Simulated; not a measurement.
# Te2Au (001): surface energy and levels, part 4 of 4

Aim: for Te2Au, find the bulk's equilibrium cell, then cut the (001) surface, relax it and get its surface energy and levels.

DFT PBEsol, scalar-relativistic, plane waves, PAW.

## Step 11: All atoms of the slab relaxed

The input, input.yaml:

```yaml
crystal:
  lattice:
    - [4.1546466552, 0.0, 0.0]
    - [2.075517335, 3.5990716333, 0.0]
    - [0.0, 0.0, 27.3113039478]
  atoms:
    - { symbol: Te, position: [0.6662750755, 0.6662750755, 0.274611568] }
    - { symbol: Te, position: [0.3335732835, 0.3335732835, 0.3531241183] }
    - { symbol: Au, position: [0.999848359, 0.999848359, 0.4069339216] }
    - { symbol: Te, position: [0.6661234345, 0.6661234345, 0.4607437248] }
    - { symbol: Te, position: [0.3334216425, 0.3334216425, 0.5392562752] }
    - { symbol: Au, position: [0.999696718, 0.999696718, 0.5930660784] }
    - { symbol: Te, position: [0.6659717935, 0.6659717935, 0.6468758817] }
    - { symbol: Te, position: [0.3332700016, 0.3332700016, 0.725388432] }
basis:
  ecutwfc: 420
kpoints:
  mp_grid: { grid: [9, 9, 1] }
hamiltonian:
  xc: pbesol
scf:
  occupations: { method: gaussian, width: 0.1 }
output:
  forces: true
  eigenvalues: true
  write_density: true
  write_potential: true
  elf: true
  volumetric_format: npy
relax:
  adjacent_minimum: "off"
  f_tol: 0.02
  max_steps: 60
efield:
  axis: 3
  dipole_correction: true
  ramp_width: 0.04
```

On the command line:

```bash
dft run input.yaml --threads 1 --pin off --max-ram 2560MiB --backend cpu --events-out ev --progress --plain --runs-dir out
```

Log:

```text
Warning: RAYON_NUM_THREADS=1 ignored (pool sized by the plan → 1); use --threads N
Engine: dft, x86_64-unknown-linux-gnu
Pseudopotentials: kind: paw
Pseudopotential: Te, paw, valence charge 16, recommended cutoff 420 eV (normal), Te.paw
Pseudopotential: Au, paw, valence charge 19, recommended cutoff 420 eV (normal), Au.paw
Functional definition: PBEsol
  exchange = pbesol_x
  correlation = pbesol_c
Crystal: 8 atoms, lattice volume = 408.382 Å³
Basis set: ecut = 420 eV, 7881 PW (Γ), exchange–correlation on 60×60×384 points (8 copies of the dense FFT grid, shifted against one another)
Bands: 81, of which v1, the nominal top of the filled ones, is band 67 counted from 1 (66 counted from 0)
Symmetry: 2 space group operations
k-points: 25 of 81 (time reversal used)
Non-local potential: Te, projectors of the file, l = 0: 2, l = 1: 2, l = 2: 2, l = 3: 2
Non-local potential: Au, projectors of the file, l = 0: 3, l = 1: 2, l = 2: 2, l = 3: 1
PAW form: soft (Blöchl's): semilocal exchange-correlation on the pseudo side does not see the compensation charge
PAW frozen core: Te, regenerated for the run's functional, and the local potential with it (the file was generated under x = pbe(κ = 0.804, μ = 0.2195149727645171), c = pbe(β = 0.06672455060314922))
PAW frozen core: Au, regenerated for the run's functional, and the local potential with it (the file was generated under x = pbe(κ = 0.804, μ = 0.2195149727645171), c = pbe(β = 0.06672455060314922))
PAW one-centre angular grid: Te, 590 points (default); XC on 64 Gauss nodes
PAW one-centre angular grid: Au, 590 points (default); XC on 64 Gauss nodes
Initial density: superposition of atomic densities (neutral atoms: chi_scale 0, normalization atom), corrected by the library's trained network
Initial wavefunctions: pseudopotential atomic-orbital guess
Functional: x = pbesol(κ = 0.804, μ = 0.12345679012345678), c = pbesol(β = 0.046)
SCF iter   1: F=—  HF=-67422.543666 eV  |F-HF|=—  |Δ(HF+E_count)|=         —  Δρ=2.98e-3  dr2=2.80e-1  ethr=1.77e-3  p=0.000 e·Å  D=2.73e-13 V/Å  ΔV_dip=-0.00 eV  dr2_dipole=1.08e-7  V_vac-E_F(+/−)=5.00/5.00 eV  ⟨swp⟩=10.4  Hψ=9496  notcnv=0  defer=43
efield: sawtooth ramp at fractional position 0.9800 (placed from the atoms, in the widest stretch of the axis that holds none; the zero of the levels goes with the place), width 0.0400; the density the first Hamiltonian is built on has a dipole p = 0.000 e·Å; the dipole correction subtracts the counter field D = 2.73e-13 V/Å, which shifts the + side's vacuum level by -0.00 eV against the − side's; the planar-averaged density in the ramp window peaks in size at 1.3e-5 e/Å³
preconditioner: auto → LDOS  [metal: Δε(μ)=0.024 eV  Ē_g=8.864 eV  σ=0.100 eV  W_gap=0.13  n_scr=96 (ndim 8)  ℏωp=14.0 eV  f_vac=0.436  D(μ)=4.31/eV (n_scr^D=12)  β→1.0]
SCF iter   2: F=—  HF=-67422.546648 eV  |F-HF|=—  |Δ(HF+E_count)|=   2.98e-3  Δρ=3.44e-3  dr2=1.67e-1  ethr=2.09e-4  p=-0.000 e·Å  D=-9.04e-6 V/Å  ΔV_dip=0.00 eV  dr2_dipole=3.19e-10  V_vac-E_F(+/−)=5.21/5.21 eV  ⟨swp⟩=2.0  Hψ=3104  notcnv=0  defer=185
SCF iter   3: F=—  HF=-67422.530917 eV  |F-HF|=—  |Δ(HF+E_count)|=   1.57e-2  Δρ=6.07e-4  dr2=1.98e-3  ethr=1.25e-4  p=-0.000 e·Å  D=-2.80e-6 V/Å  ΔV_dip=0.00 eV  dr2_dipole=1.47e-8  V_vac-E_F(+/−)=5.15/5.15 eV  ⟨swp⟩=2.0  Hψ=2126  notcnv=0  defer=185
SCF iter   4: F=—  HF=-67422.530543 eV  |F-HF|=—  |Δ(HF+E_count)|=   3.73e-4  Δρ=1.46e-4  dr2=1.35e-4  ethr=1.48e-6  p=-0.000 e·Å  D=-1.53e-6 V/Å  ΔV_dip=0.00 eV  dr2_dipole=2.70e-9  V_vac-E_F(+/−)=5.16/5.16 eV  ⟨swp⟩=3.0  Hψ=2640  notcnv=0  defer=185
SCF iter   5: F=—  HF=-67422.530556 eV  |F-HF|=—  |Δ(HF+E_count)|=   1.22e-5  Δρ=4.43e-5  dr2=1.44e-5  ethr=1.01e-7  p=-0.000 e·Å  D=-4.50e-7 V/Å  ΔV_dip=0.00 eV  dr2_dipole=2.24e-11  V_vac-E_F(+/−)=5.16/5.16 eV  ⟨swp⟩=2.0  Hψ=2556  notcnv=0  defer=185
SCF iter   6: F=-67422.530555 eV  HF=-67422.530555 eV  |F-HF|=3.39e-8  |Δ(HF+E_count)|=   6.29e-7  Δρ=1.25e-5  dr2=9.21e-7  ethr=7.46e-9  p=-0.000 e·Å  D=-2.62e-7 V/Å  ΔV_dip=0.00 eV  dr2_dipole=1.29e-10  V_vac-E_F(+/−)=5.16/5.16 eV  ⟨swp⟩=22.1  Hψ=20709  notcnv=0
SCF 1 converged in 6 iterations: F = -67422.530555 eV  dr2 = 9.21e-7
  Residual-converged pass: ⟨swp⟩=1.0  Hψ=2125  notcnv=0  max |occ|·‖R‖ = 7.0e-9 eV (tolerance 1.0e-8 eV)  dr2=9.21e-7  dr2_onsite=3.19e-8  max |Δocc| = 7.6e-11
relax step   1: F+E_penalty+E_count = -67422.53055501 eV  Δ(F+E_penalty+E_count) = +0.000e0 eV  max|allowed force component| = 1.006e0 eV/Å  Δτ_max = 0.0000 Å  (6 SCF iters, dr2 threshold 1.00e-5 eV, accepted)
[... 11 lines left out ...]
relax step   2: F+E_penalty+E_count = -67422.79459846 eV  Δ(F+E_penalty+E_count) = -2.640e-1 eV  max|allowed force component| = 8.111e-2 eV/Å  Δτ_max = 0.1769 Å  (5 SCF iters, dr2 threshold 6.32e-5 eV, accepted)
[... 15 lines left out ...]
relax step   3: F+E_penalty+E_count = -67422.78080444 eV  Δ(F+E_penalty+E_count) = +1.379e-2 eV  max|allowed force component| = 1.924e-1 eV/Å  Δτ_max = 0.1584 Å  (9 SCF iters, dr2 threshold 4.11e-7 eV, rejected (line search))
[... 11 lines left out ...]
relax step   4: F+E_penalty+E_count = -67422.80575424 eV  Δ(F+E_penalty+E_count) = -1.116e-2 eV  max|allowed force component| = 1.530e-2 eV/Å  Δτ_max = 0.0616 Å  (8 SCF iters, accepted)
WARN: The output density's exchange-correlation potential varies sharply where the density is thin. Do not read a vacuum level from v_tot or v_xc, or from such a field of the output density. On a cell that repeats whose density bears no net charge and no dipole along the vacuum's axis use v_es (v_loc + v_h of the components); under efield.dipole_correction with no amplitude use v_es + v_field, which holds any external_charges[].barrier, or the levels of the report's work_function block, which leave it out; under a non-zero efield.amplitude the vacuum is tilted and has no level; on a cell that repeats and bears such a dipole with no correction it is tilted too, and efield.dipole_correction with no amplitude gives each side of its ramp a level where efield: is served; in a cell that repeats whose density bears a net charge (total_charge, or a fill off its count) it is curved and has none; of a slab under crystal.periodic whose density bears no net charge use v_es, which has a level on each side, short of where the two are joined; of another it falls or rises all the way out and has none; of a slab beside external_charges read slab_vacuum_level instead, which it has where they leave it neutral. The grid or the basis barely resolves most such structure, and the values can differ between equally converged runs; as a rule a tighter scf.convergence.dr2_threshold does not remove it. Where the density itself ripples (under the LDA too) a higher basis.ecutwfc lessens it. The files hold the spikes' plane waves up to the density's cutoff. Files: v_tot_of_output_density and the like, and their columns of v_z.tsv (output.write_potential); v_xc_of_output_density and the like, and their columns of v_comp_z.tsv (output.write_potential_components). Measured: with its Gaussian average of σ = 0.25 Å subtracted twice, the exchange-correlation potential is over 0.1 eV at 20 of the grid points where the equally averaged density (valence and model cores) is under 1e-3 e/Å³, and 0.418 eV at the most among them, at an averaged density of 7.3e-9 e/Å³. See output.write_potential in the manual, Limitations
SCF converged after 8 iterations
Free energy (F): -67422.805754 eV
Harris-Foulkes:  -67422.805754 eV  (|F-HF|=5.34e-9)
Internal energy: -67422.781684 eV  (E = F + TS)
E sigma→0 (E₀):  -67422.793719 eV
Entropy (-TS):   -0.024070 eV (-3.009 meV/atom)
Fermi energy:    3.834225 eV
Dipole field:    D = -0.000003 V/Å  (p = -0.000006 e·Å, saw-weighted, corrected)
Work function:   Φ+ = 5.0218 eV   Φ− = 5.0217 eV
Levels:          The Fermi level and band energies are counted from a zero that moves with the ramp; work functions are not
--- Per-component energies (eV) ---
  E_band       = -3129.070671
  E_kinetic    = 2292.033657
  E_local      = -138567.127645  (includes V_loc(G=0)·N_el)
  E_nonlocal   = -1696.761090
  E_hartree    = 69510.977020
  E_xc         = -1193.482831
  E_vxc        = -1174.200590  (∫ρ·V_xc dr)
  E_paw        = -46636.940518  (= ΣΔE_a)
  E_vpaw       = -3004.980251  (= ΣTr[D̂ρ^β])
  E_aug_tail   = 0.001561  (compensation charges beyond the density's cutoff)
  E_efield     = 0.000000  (sawtooth field / dipole correction)
  E_vefield    = 0.000000  (∫n·V_field dr)
  E_ewald      = 48865.650313
  E_core_change = 2.867849  (= ΣΔE_core)
  E_smearing   = -0.024070  (= −TS)
  E_closure    = 0.000000  (closes the sum)
  Σ components = -67422.805754   (vs F -67422.805754, Δ=0.00e0)
--- Forces (eV/Å), atoms counted from 1 ---
  atom   1  Te    -0.00255718    -0.00147724     0.00915230
  atom   2  Te     0.00343249     0.00198290    -0.01530020
  atom   3  Au     0.00018076     0.00010442     0.01026808
  atom   4  Te    -0.00127830    -0.00073845     0.01263635
  atom   5  Te     0.00127855     0.00073860    -0.01263325
  atom   6  Au    -0.00018155    -0.00010488    -0.01027006
  atom   7  Te    -0.00343240    -0.00198285     0.01529172
  atom   8  Te     0.00255719     0.00147725    -0.00914763
  max |Σ_I F_I| component: 2.69e-6 eV/Å
--- Band table (eV; the first three rows and the last of 25) ---
  k-point 0: bands = ["-102.2548", "-102.2548", "-53.6548", "-53.6548", "-53.6523", "-53.6523", "-53.5929", "-53.5929", "-33.8312", "-33.8312", "-33.8187", "-33.8187", "-33.8177", "-33.8177", "-33.7899", "-33.7899", "-33.7898", "-33.7898", "-33.1753", "-33.1744", "-33.1714", "-33.1656", "-33.1581", "-33.1578", "-33.1474", "-33.1471", "-33.1457", "-33.1454", "-32.8291", "-32.8291", "-32.8291", "-32.8291", "-32.7893", "-32.7893", "-32.7879", "-32.7879", "-32.7758", "-32.7758", "-9.6583", "-9.5343", "-8.6690", "-7.6006", "-6.1394", "-5.8678", "-2.0756", "-1.9105", "-1.9062", "-1.8740", "-1.8682", "-1.2432", "-0.7218", "-0.7193", "-0.7099", "-0.7072", "0.3925", "0.7233", "1.7477", "2.2429", "2.2539", "2.3164", "2.3273", "2.8221", "3.5171", "3.5240", "3.7811", "3.9776", "3.9980", "4.7005", "4.7109", "4.7198", "5.1991", "5.2079", "6.9478", "7.0604", "7.7617", "8.1283", "8.5872", "8.5986", "9.0285", "9.0303", "9.5726"]
[... 3 lines left out ...]
--- Relaxed structure (4 steps of the walk, 3 accepted, 0 SCFs on fresh bases) ---
  F+E_penalty+E_count = -67422.80575424 eV   max|allowed force component| = 1.530e-2 eV/Å
  atoms:
    - { symbol: Te, position: [0.6660815640683717, 0.6660815640683722, 0.2789122761397632] }
    - { symbol: Te, position: [0.3334763712671239, 0.333476371267124, 0.34891042905971825] }
    - { symbol: Au, position: [0.9995931052237405, 0.9995931052237407, 0.40644289945261425] }
    - { symbol: Te, position: [0.6658791585091295, 0.6658791585091292, 0.45624860357022257] }
    - { symbol: Te, position: [0.3336659228501777, 0.3336659228501777, 0.5437513974558984] }
    - { symbol: Au, position: [0.9999519761539506, 0.999951976153951, 0.5935571024029674] }
    - { symbol: Te, position: [0.6660686767711641, 0.6660686767711638, 0.6510895806213163] }
    - { symbol: Te, position: [0.3334635332563419, 0.33346353325634187, 0.7210877112974992] }
```

Wall time 2 min (1 thread of AMD EPYC 9R45 (Zen 5), shared host); peak memory 1 GiB.

Step by step:

| step | energy from step 1 (eV/cell) | largest force component (eV/Å) |
| --- | --- | --- |
| 1 | 0.0000 | 1.0059 |
| 2 | -0.2640 | 0.0811 |
| 3 | -0.2502 | 0.1924 |
| 4 | -0.2752 | 0.0153 |

Step 1 is the start. Step 3 was tried and not accepted.

Read from this run: work function 5.02 eV.

Plane-averaged electrostatic potential energy of an electron across the slab, counted from the Fermi level:

(z (Å), V (eV)): (1.71, 5.02), (2.28, 5.02), (2.56, 5.02), (3.13, 5.02), (3.70, 5.02), (4.27, 5.02), (4.55, 5.01), (5.12, 4.97), (5.69, 4.79), (5.97, 4.52), (6.54, 2.54), (7.11, -0.90), (7.68, 1.28), (7.97, -0.72), (8.53, -2.20), (9.10, -1.76), (9.39, 0.30), (9.96, -2.25), (10.53, -5.49), (11.10, -7.59), (11.38, -7.65), (11.95, -4.30), (12.52, 0.90), (12.80, -0.52), (13.37, 0.08), (13.94, 0.08), (14.51, -0.52), (14.79, 0.90), (15.36, -4.30), (15.93, -7.65), (16.22, -7.59), (16.79, -5.49), (17.35, -2.25), (17.92, 0.30), (18.21, -1.76), (18.78, -2.20), (19.35, -0.72), (19.63, 1.28), (20.20, -0.90), (20.77, 2.54), (21.34, 4.52), (21.62, 4.79), (22.19, 4.97), (22.76, 5.01), (23.04, 5.02), (23.61, 5.02), (24.18, 5.02), (24.75, 5.02), (25.04, 5.02), (25.60, 5.02)

Density in a lattice plane of the grid's cell (edges 4.15 and 27.31 Å, at 0.333 of the third edge), which holds Te.

Ten even steps from '0' (0.00 e/Å³) to '9' (17.33 e/Å³):
```
000000
000000
000000
000000
000000
002000
000000
000000
018100
000000
000000
000000
019100
000000
000000
000000
000000
000000
000000
000000
```
Columns run along the first of these edges and rows up along the second, over one cell in 6 and 20 even steps from the bottom left corner. Atoms in the plane (fractional): Te at (0.33, 0.35), Te at (0.33, 0.54), Te at (0.33, 0.72).

ELF in the same plane.

Values, 12 rows by 6 columns:
```
0.00 0.00 0.00 0.00 0.00 0.00
0.00 0.03 0.05 0.03 0.00 0.00
0.59 0.62 0.48 0.62 0.60 0.07
0.38 0.33 0.46 0.33 0.39 0.50
0.27 0.49 0.45 0.49 0.27 0.28
0.20 0.53 0.61 0.53 0.20 0.23
0.27 0.12 0.06 0.12 0.27 0.29
0.38 0.44 0.07 0.44 0.39 0.12
0.60 0.14 0.02 0.14 0.60 0.71
0.00 0.00 0.00 0.00 0.00 0.01
0.00 0.00 0.00 0.00 0.00 0.00
0.00 0.00 0.00 0.00 0.00 0.00
```
Columns run along the first of these edges and rows up along the second, over one cell in 6 and 12 even steps from the bottom left corner. Atoms in the plane (fractional): Te at (0.33, 0.35), Te at (0.33, 0.54), Te at (0.33, 0.72).

Both are smooth fields of the valence electrons: close to the nuclei they are not physical.

Outside the cores ELF peaks at 0.80 beside Te, off the lines to its neighbours, 1.4 Å from Te; 0.61 on the Te–Te line, 1.3 Å from Te; 0.55 on the Te–Au line, 1.2 Å from Te.

## Step 12: Variant: ecutrho_ratio 4, preconditioner none

Changes to input.yaml since step 11:

```diff
@@ -16,2 +16,3 @@
   ecutwfc: 420
+  ecutrho_ratio: 4
 kpoints:
@@ -22,2 +23,3 @@
   occupations: { method: gaussian, width: 0.1 }
+  mixing: { preconditioner: none }
 output:
@@ -25,6 +27,2 @@
   eigenvalues: true
-  write_density: true
-  write_potential: true
-  elf: true
-  volumetric_format: npy
 relax:
```

On the command line:

```bash
dft run input.yaml --threads 1 --pin off --max-ram 2560MiB --backend cpu --events-out ev --progress --plain --runs-dir out
```

Log (excerpt; [...] marks lines left out):

```text
Warning: RAYON_NUM_THREADS=1 ignored (pool sized by the plan → 1); use --threads N
[...]
[... 4 set-up lines as earlier in the session ...]
[...]
Crystal: 8 atoms, lattice volume = 408.382 Å³
[...]
    - { symbol: Au, position: [0.9995930536254989, 0.9995930536254989, 0.40644122758959234] }
    - { symbol: Te, position: [0.6658787810404219, 0.6658787810404218, 0.45625203816933646] }
    - { symbol: Te, position: [0.33366607571767093, 0.3336660757176709, 0.5437492679721388] }
    - { symbol: Au, position: [0.9999519116730444, 0.9999519116730446, 0.59355919945137] }
    - { symbol: Te, position: [0.6660684277535913, 0.6660684277535912, 0.6510879078610569] }
    - { symbol: Te, position: [0.33346328625693356, 0.3334632862569338, 0.7210920081517945] }
```

It took 1.9 min on 1 thread of AMD EPYC 9R45 (Zen 5), shared host; peak memory 0.99 GiB.

```csv
run,ending,energy change,gap (eV),force (eV/Å),cycles,time
step 11,converged,0,0.00,0.02,-,2 min
variant,converged,0.0 meV/atom,0.00,0.02,-,1.9 min
```

Same state: the changed mixing leaves the energy within 0.5 meV/atom.

## Step 13: Surface energy and levels of (001)

|  | as cut | relaxed |
| --- | --- | --- |
| work function | 5.16 eV | 5.02 eV |
| dipole along +c (e·Å/cell) | 0.000 | 0.000 |

How the layers moved (bottom to top):

```csv
plane,atoms,"spacing to the next, as cut (Å)",relaxed (Å),change (%),rumpling (Å)
1,Te,2.144,1.912,-10.8,0.000
2,Te,1.470,1.571,+6.9,0.000
3,Au,1.470,1.360,-7.4,0.000
4,Te,2.144,2.390,+11.5,0.000
5,Te,1.470,1.360,-7.4,0.000
6,Au,1.470,1.571,+6.9,0.000
7,Te,2.144,1.912,-10.8,0.000
8,Te,,,,0.000
```

## Step 14: Outcome

This closing draws on all 4 parts.

| quantity | value |
| --- | --- |
| bulk: relaxed cell | a = 4.156 Å, b = 4.156 Å, c = 5.084 Å, α = 90.00°, β = 90.00°, γ = 120.00° |
| bulk: space group (0.01 Å) | P-3m1 (No. 164) |
| bulk: volume | 25.34 Å³/atom |
| bulk: formation energy (elements from runs with the same settings, not shown) | -0.10 eV/atom |
| slab (001), cut with Te on top | not stoichiometric |
| work function, (001), cut with Te on top | 5.02 eV |

What this shows: Relaxation lowered the bulk's volume by 5.3 %. That is more than thermal expansion of the reported cell explains. On (001) the top spacing contracts by 10.8 %, and relaxation gains 0.147 J/m² a face. This cut is not stoichiometric (Te3Au); a surface energy would need chemical potentials. Inner planes relax by over 3 % too, so the slab is too thin to hold a bulk-like region. The runs treat Au, Te without spin-orbit coupling.
